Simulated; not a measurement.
# Ce in [Xe] 4f1 5d1 6s2: an all-electron calculation

What are the levels of neutral cerium, how large are its shells, and how does its energy divide?

Method: scalar-relativistic Kohn-Sham, PBEsol, spin-polarised, spherical densities, finite nucleus; open shells are filled with parallel spins first. Code: a radial shooting solver on a logarithmic mesh, Libxc functionals.

### 1 The system

```
element            : cerium (Z = 58)
charge             : 0
electrons          : 58
configuration      : [Xe] 4f1 5d1 6s2
nuclear rms radius : 4.8771 fm
```

Outer shells as boxes (Hund's rule):

Ce
```
[Xe] core
4f [↑ ][  ][  ][  ][  ][  ][  ]
5d [↑ ][  ][  ][  ][  ]
6s [↑↓]
```

### 2 Self-consistent calculation

The run's settings:

```text
Z 58
configuration [Xe] 4f1 5d1 6s2 6p0 7s0
relativity scalar-relativistic
functional pbe_sol,pbe_sol
spin polarised
nucleus finite rms 4.8771 fm
c 137.035999084
```

Started as:

```console
> python run_ks.py task.json out
```

This one command runs every case of the session in turn.

**Question.** What will this run give?

The runs gave:

```
                        quantity                     value
                    total energy        -8856.6929 hartree
exchange-correlation share of it                    2.32 %
                            −T/E                    1.0597
          highest occupied level          5d up, -3.347 eV
    most extended occupied level  6s down, <r> = 4.40 bohr
 radius at density 0.001 e/bohr³                 5.43 bohr
    maxima of the radial density                         4
         ionisation energy, NIST           5.539 (exp.) eV
```

What this shows: The radial density shows 4 maxima for 6 occupied principal shells; where shells overlap, one shows as a shoulder or not at all. Relativity lifts −T/E to 1.060. The top level binds by 3.347 eV, 60 % of the NIST ionisation energy of 5.539 eV; the potential of a semilocal functional falls off too fast, so its top eigenvalue is too shallow. Open shells are spherical and high-spin; term and fine-structure splittings are not resolved. Spin-orbit splitting is averaged out at the scalar-relativistic level.

**Sources of the measured values.**

From NIST: ionisation energy of Ce 5.5386 eV.

The run behind this took 0.29 s of wall time on one thread (processor not recorded).
